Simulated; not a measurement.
# Mo2H3: what a guessed cell relaxes into, part 3 of 3

The task: take a trial cell of Mo2H3 to zero force and stress.

DFT PBE, scalar-relativistic, plane waves, PAW. The steps go on from the part before.

## (5) Spin check on a coarse mesh

File input.yaml:

```yaml
crystal:
  lattice:
    - [3.4664818468, 0.0, 0.0]
    - [0.0, 3.4664818468, 0.0]
    - [0.0, 0.0, 3.4664818468]
  atoms:
    - { symbol: H, position: [0.5, 0.0, 0.0] }
    - { symbol: H, position: [0.0, 0.5, 0.0] }
    - { symbol: H, position: [0.0, 0.0, 0.5] }
    - { symbol: Mo, position: [0.5, 0.5, 0.5], spin: 1.0 }
    - { symbol: Mo, position: [0.0, 0.0, 0.0], spin: 1.0 }
basis:
  ecutwfc: 420
kpoints:
  mp_grid: { grid: [6, 6, 6] }
hamiltonian:
  xc: pbe
scf:
  occupations: { method: gaussian, width: 0.1 }
  lower_state_search: "off"
output:
  forces: true
  stress: true
  eigenvalues: true
  populations: true
magnetization:
  spin_polarized: true
```

Launch:

```sh
$ dft run input.yaml --threads 1 --pin off --max-ram 2560MiB --backend cpu --events-out ev --progress --plain --runs-dir out
```

What it wrote, cut to the lines that bear on the results:

```text
[...]
SCF converged after 17 iterations
Magnetization: -0.0000 μB (15.5000 up, 15.5000 down)
Absolute magnetization: 0.0000 μB (∫|ρ↑−ρ↓|, with the PAW one-centre terms)
Spin contamination: 0.0000 ħ² per cell (⟨S²⟩ above its minimum at these occupations)
[...]
        0.000000      -0.004417       0.000000
        0.000000       0.000000      -0.004417
  P = ⅓ Tr σ = -0.0044 GPa (-0.044 kbar)
--- Band table (eV; the first three rows and the last of 40) ---
[... band rows left out ...]
[...]
--- Löwdin populations: 5 sites ---
  site symbol       q [e]    m [muB]
     0      H      1.0794     0.0000
     1      H      1.0794     0.0000
     2      H      1.0794     0.0000
     3     Mo     13.6551    -0.0000
     4     Mo     13.9821    -0.0000
  spilling = 0.004024 (of n_electrons = 31.000000)
```

Wall time 4.3 s (1 thread of Intel Xeon Platinum 8259CL at 2.50GHz (Skylake/Cascade Lake), shared host); peak memory 0.35 GiB.

Per atom:

```tsv
atom	Löwdin electrons
H1	1.08
H2	1.08
H3	1.08
Mo4	13.66
Mo5	13.98
```

The same cell is solved with trial moments on Mo. The largest site moment that stays is 0.00 μB and the cell's total 0.00 μB. The workflow keeps spin only above 0.25 μB on a site, so the next run goes without spin.

## (6) Full relaxation

The end of the coarse run is made exact in the group found at a tolerance of 0.06 Å and reduced to its primitive cell.

File input.yaml:

```yaml
crystal:
  lattice:
    - [3.4664818468, 0.0, 0.0]
    - [0.0, 3.4664818468, 0.0]
    - [0.0, 0.0, 3.4664818468]
  atoms:
    - { symbol: H, position: [0.5, 0.0, 0.0] }
    - { symbol: H, position: [0.0, 0.5, 0.0] }
    - { symbol: H, position: [0.0, 0.0, 0.5] }
    - { symbol: Mo, position: [0.5, 0.5, 0.5] }
    - { symbol: Mo, position: [0.0, 0.0, 0.0] }
basis:
  ecutwfc: 420
kpoints:
  mp_grid: { grid: [12, 12, 12] }
hamiltonian:
  xc: pbe
scf:
  occupations: { method: gaussian, width: 0.1 }
output:
  forces: true
  stress: true
  eigenvalues: true
relax:
  adjacent_minimum: "off"
  f_tol: 0.01
  max_steps: 80
  cell: { stress_tol: 0.05 }
```

Launch:

```sh
$ dft run input.yaml --threads 1 --pin off --max-ram 2560MiB --backend cpu --events-out ev --progress --plain --runs-dir out
```

What it wrote:

```text
Warning: RAYON_NUM_THREADS=1 ignored (pool sized by the plan → 1); use --threads N
[... 9 set-up lines as earlier in the session ...]
Crystal: 5 atoms, lattice volume = 41.655 Å³
Basis set: ecut = 420 eV, 799 PW (Γ), exchange–correlation on 48×48×48 points (8 copies of the dense FFT grid, shifted against one another)
Bands: 21, of which v1, the nominal top of the filled ones, is band 16 counted from 1 (15 counted from 0)
[... 1 set-up line as earlier in the session ...]
Space group: Pm-3m (ITA 221), of the structure as read, at distance tolerance 3.5e-5 Å
k-points: 84 of 1728
[... 8 set-up lines as earlier in the session ...]
SCF iter   1: F=—  HF=-9957.215643 eV  |F-HF|=—  |Δ(HF+E_count)|=         —  Δρ=3.02e-2  dr2=8.66e-1  ethr=1.77e-3  ⟨swp⟩=5.0  Hψ=7941  notcnv=0
preconditioner: auto → Kerker (q_TF=auto, 2.597 Å⁻¹)  [metal: Δε(μ)=0.021 eV  Ē_g=6.125 eV  σ=0.100 eV  W_gap=0.12  n_scr=18 (ndim 8)  ℏωp=22.3 eV  f_vac=0.000  D(μ)=2.82/eV (n_scr^D=26)]
SCF iter   2: F=—  HF=-9957.156029 eV  |F-HF|=—  |Δ(HF+E_count)|=   5.96e-2  Δρ=1.63e-2  dr2=2.59e-1  ethr=1.77e-3  ⟨swp⟩=1.0  Hψ=2436  notcnv=0
SCF iter   3: F=—  HF=-9957.130401 eV  |F-HF|=—  |Δ(HF+E_count)|=   2.56e-2  Δρ=1.98e-3  dr2=1.69e-3  ethr=8.35e-4  ⟨swp⟩=1.5  Hψ=1875  notcnv=0  defer=2
SCF iter   4: F=—  HF=-9957.130046 eV  |F-HF|=—  |Δ(HF+E_count)|=   3.55e-4  Δρ=3.80e-4  dr2=7.28e-5  ethr=5.45e-6  ⟨swp⟩=2.1  Hψ=2185  notcnv=0  defer=2
SCF iter   5: F=—  HF=-9957.130207 eV  |F-HF|=—  |Δ(HF+E_count)|=   1.61e-4  Δρ=7.20e-5  dr2=1.30e-6  ethr=2.35e-7  ⟨swp⟩=2.3  Hψ=2508  notcnv=0  defer=15
SCF iter   6: F=-9957.130207 eV  HF=-9957.130207 eV  |F-HF|=5.85e-8  |Δ(HF+E_count)|=   3.68e-7  Δρ=1.35e-5  dr2=9.74e-8  ethr=3.23e-10  ⟨swp⟩=7.7  Hψ=7880  notcnv=0
SCF 1 converged in 6 iterations: F = -9957.130207 eV  dr2 = 9.74e-8
relax step   1: F+E_penalty+E_count = -9957.13020731 eV  Δ(F+E_penalty+E_count) = +0.000e0 eV  max|allowed force component| = 4.963e-30 eV/Å  Δτ_max = 0.0000 Å  P = -0.133 GPa  Ω = 41.655 Å³  (6 SCF iters, dr2 threshold 1.00e-7 eV, accepted)
Crystal: 5 atoms, lattice volume = 41.595 Å³
[... 2 set-up lines as earlier in the session ...]
iter 1 solved again at ethr=1.03e-7 eV; its pass at ethr=3.10e-3 eV (dr2=3.20e-5 eV) is discarded
SCF iter   1: F=—  HF=-9957.130115 eV  |F-HF|=—  |Δ(HF+E_count)|=         —  Δρ=2.10e-4  dr2=3.18e-5  ethr=1.03e-7  ⟨swp⟩=2.2  Hψ=8520  notcnv=0
preconditioner: auto → Kerker (q_TF=auto, 2.598 Å⁻¹)  [metal: Δε(μ)=0.027 eV  Ē_g=6.180 eV  σ=0.100 eV  W_gap=0.15  n_scr=18 (ndim 8)  ℏωp=22.3 eV  f_vac=0.000  D(μ)=2.84/eV (n_scr^D=26)]
SCF iter   2: F=—  HF=-9957.130275 eV  |F-HF|=—  |Δ(HF+E_count)|=   1.59e-4  Δρ=1.19e-4  dr2=9.91e-6  ethr=1.03e-7  ⟨swp⟩=1.0  Hψ=1764  notcnv=0
SCF iter   3: F=—  HF=-9957.130273 eV  |F-HF|=—  |Δ(HF+E_count)|=   1.79e-6  Δρ=1.36e-5  dr2=6.69e-8  ethr=3.20e-8  ⟨swp⟩=1.8  Hψ=2036  notcnv=0
iter 4 did not close the SCF: its close was put off for the readings that it lacked (scf_convergence_deferred on its scf_iter line)
SCF iter   4: F=-9957.130273 eV  HF=-9957.130273 eV  |F-HF|=1.02e-9  |Δ(HF+E_count)|=   2.21e-8  Δρ=2.97e-6  dr2=3.31e-9  ethr=2.16e-10  ⟨swp⟩=2.1  Hψ=2309  notcnv=0
iter 5 did not close the SCF: its close was put off for the readings that it lacked (scf_convergence_deferred on its scf_iter line)
SCF iter   5: F=-9957.130273 eV  HF=-9957.130273 eV  |F-HF|=5.28e-11  |Δ(HF+E_count)|=  6.00e-11  Δρ=6.93e-7  dr2=1.32e-10  ethr=1.07e-11  ⟨swp⟩=2.1  Hψ=2445  notcnv=0
SCF iter   6: F=-9957.130273 eV  HF=-9957.130273 eV  |F-HF|=3.64e-12  |Δ(HF+E_count)|=  5.46e-12  Δρ=2.03e-7  dr2=1.23e-11  ethr=1.00e-12  ⟨swp⟩=1.0  Hψ=4488  notcnv=0
SCF 2 converged in 6 iterations: F = -9957.130273 eV  dr2 = 1.23e-11
relax step   2: F+E_penalty+E_count = -9957.13027290 eV  Δ(F+E_penalty+E_count) = -6.559e-5 eV  max|allowed force component| = 4.158e-29 eV/Å  Δτ_max = 0.0000 Å  P = +0.140 GPa  Ω = 41.595 Å³  energy of the carried Pulay correction = +6.692e-5 eV  (6 SCF iters, dr2 threshold 4.43e-8 eV, rejected (line search))
Crystal: 5 atoms, lattice volume = 41.626 Å³
iter 1 solved again at ethr=2.50e-8 eV; its pass at ethr=3.10e-3 eV (dr2=7.75e-6 eV) is discarded
SCF iter   1: F=—  HF=-9957.130090 eV  |F-HF|=—  |Δ(HF+E_count)|=         —  Δρ=1.08e-4  dr2=7.62e-6  ethr=2.50e-8  ⟨swp⟩=2.3  Hψ=8574  notcnv=0
preconditioner: auto → Kerker (q_TF=auto, 2.598 Å⁻¹)  [metal: Δε(μ)=0.027 eV  Ē_g=6.174 eV  σ=0.100 eV  W_gap=0.15  n_scr=18 (ndim 8)  ℏωp=22.3 eV  f_vac=0.000  D(μ)=2.85/eV (n_scr^D=26)]
SCF iter   2: F=—  HF=-9957.130254 eV  |F-HF|=—  |Δ(HF+E_count)|=   1.64e-4  Δρ=5.85e-5  dr2=2.46e-6  ethr=2.46e-8  ⟨swp⟩=1.5  Hψ=1816  notcnv=0
SCF iter   3: F=—  HF=-9957.130252 eV  |F-HF|=—  |Δ(HF+E_count)|=   1.88e-6  Δρ=8.43e-6  dr2=2.75e-8  ethr=7.93e-9  ⟨swp⟩=1.5  Hψ=1966  notcnv=0
SCF iter   4: F=—  HF=-9957.130252 eV  |F-HF|=—  |Δ(HF+E_count)|=   8.24e-9  Δρ=1.94e-6  dr2=1.04e-9  ethr=8.86e-11  ⟨swp⟩=2.2  Hψ=2262  notcnv=0
iter 5 did not close the SCF: its close was put off for the readings that it lacked (scf_convergence_deferred on its scf_iter line)
SCF iter   5: F=-9957.130252 eV  HF=-9957.130252 eV  |F-HF|=7.28e-12  |Δ(HF+E_count)|=  8.00e-11  Δρ=3.47e-7  dr2=1.76e-11  ethr=3.36e-12  ⟨swp⟩=2.1  Hψ=2422  notcnv=0
SCF iter   6: F=-9957.130252 eV  HF=-9957.130252 eV  |F-HF|=0.00e0  |Δ(HF+E_count)|=  9.09e-12  Δρ=6.16e-8  dr2=1.16e-12  ethr=1.00e-12  ⟨swp⟩=2.8  Hψ=5499  notcnv=0
SCF 3 converged in 6 iterations: F = -9957.130252 eV  dr2 = 1.16e-12
relax step   3: F+E_penalty+E_count = -9957.13025207 eV  Δ(F+E_penalty+E_count) = -4.476e-5 eV  max|allowed force component| = 1.650e-29 eV/Å  Δτ_max = 0.0000 Å  P = +0.000 GPa  Ω = 41.626 Å³  energy of the carried Pulay correction = +3.257e-5 eV  (6 SCF iters, accepted)
[... 1 set-up line as earlier in the session ...]
iter 1 solved again at ethr=6.97e-9 eV; its pass at ethr=3.10e-3 eV (dr2=2.16e-6 eV) is discarded
SCF iter   1: F=—  HF=-9957.130076 eV  |F-HF|=—  |Δ(HF+E_count)|=         —  Δρ=7.34e-6  dr2=1.28e-8  ethr=6.97e-9  ⟨swp⟩=3.6  Hψ=12978  notcnv=0
preconditioner: auto → Kerker (q_TF=auto, 2.598 Å⁻¹)  [metal: Δε(μ)=0.027 eV  Ē_g=6.175 eV  σ=0.100 eV  W_gap=0.15  n_scr=18 (ndim 8)  ℏωp=22.3 eV  f_vac=0.000  D(μ)=2.85/eV (n_scr^D=26)]
SCF iter   2: F=—  HF=-9957.130239 eV  |F-HF|=—  |Δ(HF+E_count)|=   1.63e-4  Δρ=3.03e-6  dr2=2.12e-9  ethr=4.11e-11  ⟨swp⟩=3.0  Hψ=3357  notcnv=0
SCF iter   3: F=—  HF=-9957.130239 eV  |F-HF|=—  |Δ(HF+E_count)|=  2.66e-10  Δρ=2.13e-6  dr2=1.03e-9  ethr=6.83e-12  ⟨swp⟩=1.1  Hψ=1771  notcnv=0
iter 4 did not close the SCF: its close was put off for the readings that it lacked (scf_convergence_deferred on its scf_iter line)
SCF iter   4: F=-9957.130239 eV  HF=-9957.130239 eV  |F-HF|=5.46e-12  |Δ(HF+E_count)|=  2.58e-10  Δρ=3.52e-7  dr2=2.87e-11  ethr=3.32e-12  ⟨swp⟩=2.3  Hψ=2162  notcnv=0
iter 5 did not close the SCF: its close was put off for the readings that it lacked (scf_convergence_deferred on its scf_iter line)
SCF iter   5: F=-9957.130239 eV  HF=-9957.130239 eV  |F-HF|=0.00e0  |Δ(HF+E_count)|=  3.64e-12  Δρ=8.90e-8  dr2=2.19e-12  ethr=1.00e-12  ⟨swp⟩=1.0  Hψ=1764  notcnv=0
iter 6 did not close the SCF: its close was put off for the readings that it lacked (scf_convergence_deferred on its scf_iter line)
SCF iter   6: F=-9957.130239 eV  HF=-9957.130239 eV  |F-HF|=1.82e-12  |Δ(HF+E_count)|=  1.82e-12  Δρ=1.38e-7  dr2=4.77e-12  ethr=1.00e-12  ⟨swp⟩=1.0  Hψ=1764  notcnv=0
iter 7 did not close the SCF: its close was put off for the readings that it lacked (scf_convergence_deferred on its scf_iter line)
SCF iter   7: F=-9957.130239 eV  HF=-9957.130239 eV  |F-HF|=0.00e0  |Δ(HF+E_count)|=  1.82e-12  Δρ=8.48e-8  dr2=1.58e-12  ethr=1.00e-12  ⟨swp⟩=1.0  Hψ=1764  notcnv=0
SCF iter   8: F=-9957.130239 eV  HF=-9957.130239 eV  |F-HF|=1.82e-12  |Δ(HF+E_count)|=    0.00e0  Δρ=4.89e-8  dr2=5.54e-13  ethr=1.00e-12  ⟨swp⟩=1.7  Hψ=4128  notcnv=0
SCF 4 converged in 8 iterations: F = -9957.130239 eV  dr2 = 5.54e-13
relax step   4: F+E_penalty+E_count = -9957.13023931 eV  Δ(F+E_penalty+E_count) = +1.276e-5 eV  max|allowed force component| = 1.016e-29 eV/Å  Δτ_max = 0.0000 Å  P = -0.000 GPa  Ω = 41.626 Å³  stress off target by 4.50e-4 GPa  SCF on the basis re-selected at this cell (its energy is not comparable with the rows above)  (8 SCF iters)
basis re-selected at this cell: Δ(F+E_penalty+E_count) = +1.276e-5 eV, ΔP = -0.001 GPa vs the last step (what re-selecting the basis moved, of the pressure what is left beyond the Pulay correction that the steps carried, after the strain that the cell walked since its last selection, with what the two solves' SCF thresholds leave and, on support functions, any second-order correction that the steps lacked; it is no measure of the basis error at this ecutwfc). This SCF's stress stands 4.50e-4 GPa from its target on what of the cell is left free (relax.cell.stress_tol is 5.00e-2 GPa) and its largest allowed force component is 1.02e-29 eV/Å (relax.f_tol is 1.00e-2 eV/Å): within both
SCF converged after 8 iterations
Free energy (F): -9957.130239 eV
Harris-Foulkes:  -9957.130239 eV  (|F-HF|=1.82e-12)
Internal energy: -9957.116011 eV  (E = F + TS)
E sigma→0 (E₀):  -9957.123125 eV
Entropy (-TS):   -0.014228 eV (-2.846 meV/atom)
Fermi energy:    16.735121 eV
--- Per-component energies (eV) ---
  E_band       = -210.199975
  E_kinetic    = 926.543973
  E_local      = -1894.920739  (includes V_loc(G=0)·N_el)
  E_nonlocal   = 292.463752
  E_hartree    = 624.831125
  E_xc         = -394.083410
  E_vxc        = -493.203417  (∫ρ·V_xc dr)
  E_paw        = -6404.932221  (= ΣΔE_a)
  E_vpaw       = -290.742506  (= ΣTr[D̂ρ^β])
  E_aug_tail   = -0.003299  (compensation charges beyond the density's cutoff)
  E_ewald      = -3107.015192
  E_smearing   = -0.014228  (= −TS)
  E_closure    = 0.000000  (closes the sum)
  Σ components = -9957.130239   (vs F -9957.130239, Δ=0.00e0)
--- Forces (eV/Å), atoms counted from 1 ---
  atom   1  H      0.00000000     0.00000000     0.00000000
  atom   2  H      0.00000000     0.00000000    -0.00000000
  atom   3  H      0.00000000    -0.00000000     0.00000000
  atom   4  Mo    -0.00000000    -0.00000000     0.00000000
  atom   5  Mo     0.00000000    -0.00000000    -0.00000000
  max |Σ_I F_I| component: 1.23e-29 eV/Å
--- Stress (GPa, compression-positive) ---
       -0.000450       0.000000       0.000000
        0.000000      -0.000450      -0.000000
        0.000000      -0.000000      -0.000450
  P = ⅓ Tr σ = -0.0004 GPa (-0.004 kbar)
--- Band table (eV; the first three rows and the last of 84) ---
  k-point 0: bands = ["-44.5989", "-44.3420", "-18.7676", "-18.7676", "-18.7676", "-18.3339", "-18.3339", "-18.3339", "6.2141", "8.5553", "8.5553", "15.2739", "15.2739", "15.2739", "16.2813", "16.2813", "19.0106", "19.0106", "19.0106", "22.1128", "22.1128"]
  k-point 1: bands = ["-44.5971", "-44.3430", "-18.7693", "-18.7603", "-18.7603", "-18.3512", "-18.3405", "-18.3405", "6.3191", "8.5957", "8.6441", "15.2560", "15.2560", "15.3241", "16.1518", "16.3573", "18.6328", "18.6328", "18.9264", "21.4913", "22.6252"]
  k-point 2: bands = ["-44.5919", "-44.3456", "-18.7724", "-18.7389", "-18.7389", "-18.3997", "-18.3599", "-18.3599", "6.6162", "8.7112", "8.8950", "15.2159", "15.2159", "15.4731", "15.8036", "16.5735", "17.8882", "17.8882", "18.6861", "20.3760", "23.7697"]
  k-point 83: bands = ["-44.5581", "-44.3398", "-18.6796", "-18.6796", "-18.6796", "-18.6603", "-18.6603", "-18.6603", "11.1073", "11.1073", "11.1073", "13.6335", "13.6335", "13.6335", "17.0884", "17.0884", "17.9736", "17.9736", "19.4590", "19.4590", "19.4590"]
--- Relaxed structure (3 steps of the walk, 2 accepted, 1 SCFs on fresh bases) ---
  F+E_penalty+E_count = -9957.13023931 eV   max|allowed force component| = 1.016e-29 eV/Å   (the final SCF, on the basis selected at the relaxed cell)
  cell:  # Å, volume = 41.6257 Å³
    - [3.4656691877340458, 3.209883240645393e-34, -1.2839532962581572e-34]
    - [3.209883240645393e-34, 3.4656691877340458, 0.0]
    - [-1.2839532962581572e-34, 0.0, 3.4656691877340458]
  atoms:
    - { symbol: H, position: [0.5, -6.083212480169837e-48, 1.263415878460581e-47] }
    - { symbol: H, position: [3.663825864594382e-47, 0.5, 6.31628535002639e-48] }
    - { symbol: H, position: [2.6107565688180567e-47, -6.016919742290765e-48, 0.5] }
    - { symbol: Mo, position: [0.5, 0.5, 0.5] }
    - { symbol: Mo, position: [-1.1916725027049788e-46, -1.4142557666543462e-47, -2.1054284500087976e-48] }
```

Wall time 17 s (1 thread of Intel Xeon Platinum 8259CL at 2.50GHz (Skylake/Cascade Lake), shared host); peak memory 0.42 GiB.

The steps of the relaxation:

| step | energy from step 1 (eV/cell) | largest force component (eV/Å) | pressure (GPa) | volume (Å³) |
| --- | --- | --- | --- | --- |
| 1 | 0.0000 | 0.0000 | -0.13 | 41.65 |
| 2 | -0.0001 | 0.0000 | 0.14 | 41.59 |
| 3 | 0.0000 | 0.0000 | 0.00 | 41.63 |
| 4 | 0.0000 | 0.0000 | 0.00 | 41.63 |

Step 1 is the start. Step 4 repeats the geometry before it on a plane-wave basis chosen anew for that cell, so its energy need not be comparable with the rows above. Step 2 was tried and not accepted.

|  | before | after | change |
| --- | --- | --- | --- |
| a (Å) | 3.466 | 3.466 | 0.0 % |
| b (Å) | 3.466 | 3.466 | 0.0 % |
| c (Å) | 3.466 | 3.466 | 0.0 % |
| volume (Å³/atom) | 8.33 | 8.33 | -0.1 % |
| shortest distance (Å) | 1.733 | 1.733 | 0.0 % |
| space group (0.01 Å) | Pm-3m | Pm-3m | same |

Forces and stress were held to the start's 48 operations: a distortion of lower symmetry was not tested.

## (7) What came out

This closing draws on all 3 parts. Changes of volume or cell count from the first structure of part 1.

| quantity | value |
| --- | --- |
| symmetry at the end (tolerance 0.05 Å) | space group Pm-3m (No. 221) |
| conventional cell | a = 3.466 Å, b = 3.466 Å, c = 3.466 Å, α = 90.00°, β = 90.00°, γ = 90.00° |
| volume | 8.33 Å³/atom |
| energy over the elements (uncorrected; H, N, O, F and Cl as molecules) | +0.51 eV/atom |
| gap on the mesh | none (metal) |

In words: The space group Pm-3m (No. 221) is kept, and the volume per atom shrinks by 30.0 % from the first guess. The formation energy is positive, so the separate elements lie lower. No finished test with a distortion of lower symmetry is shown, so the end may be a saddle point. Other magnetic orders were not searched.
